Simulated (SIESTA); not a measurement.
**CrAu2O2 in SIESTA: the effect of functional**

Slab: CrAu2O2, a slab with vacuum.

```
Au O Cr
1.0
     3.01505    0.00000    0.00000
    -1.50752    2.61111    0.00000
     0.00000    0.00000   21.11432
Au O Cr
2 2 1
Direct
  0.66667 0.33333 0.35521
  0.33333 0.66667 0.64479
  0.66667 0.33333 0.45362
  0.33333 0.66667 0.54638
  0.00000 0.00000 0.50000
```

Alike in all runs:

- Program: SIESTA 5.4.2
- Task: single point
- Basis: DZP (energy shift 0.003 Ry; two zetas on semicore shells)
- Grid cutoff: 800 Ry
- Energy shift: 0.003 Ry
- k mesh: 7 × 7 × 1
- Occupations: fermi-dirac, width 0.05 eV
- Spin: collinear spin, ferromagnetic start

```csv
functional,potentials or basis,largest force (eV/Å)
LDA,PseudoDojo 0.4 standard (LDA files),2.12
PBEsol,PseudoDojo 0.4 standard (PBEsol files),2.02
AM05,PseudoDojo 0.4 standard (PBEsol files),2.05
WC,PseudoDojo 0.4 standard (PBEsol files),2.01
PBE,PseudoDojo 0.4 standard (PBE files),2.05
PW91,PseudoDojo 0.4 standard (PBE files),2.02
revPBE,PseudoDojo 0.4 standard (PBE files),2.20
RPBE,PseudoDojo 0.4 standard (PBE files),2.26
BLYP,PseudoDojo 0.4 standard (PBE files),?
```

What does the run with functional BLYP give?

Largest force 2.48 eV/Å.

Caveats: only a ferromagnetic start was run, and an antiferromagnetic order may lie lower in energy; the potentials were made for another functional, which shifts forces and pressure (some runs).

Cost: 9 timed runs behind this (inputs of 5 atoms) needed 2.1 to 2.3 min of wall time each (median 2.3 min), on one thread of Arm Neoverse V2. For example: LDA single point, 2.1 min; PBEsol single point, 2.3 min; BLYP single point, 2.3 min; PBE single point, 2.3 min; RPBE single point, 2.3 min; PW91 single point, 2.3 min. The times give a sense of scale, and aren't a controlled comparison. The hosts were shared with other jobs.
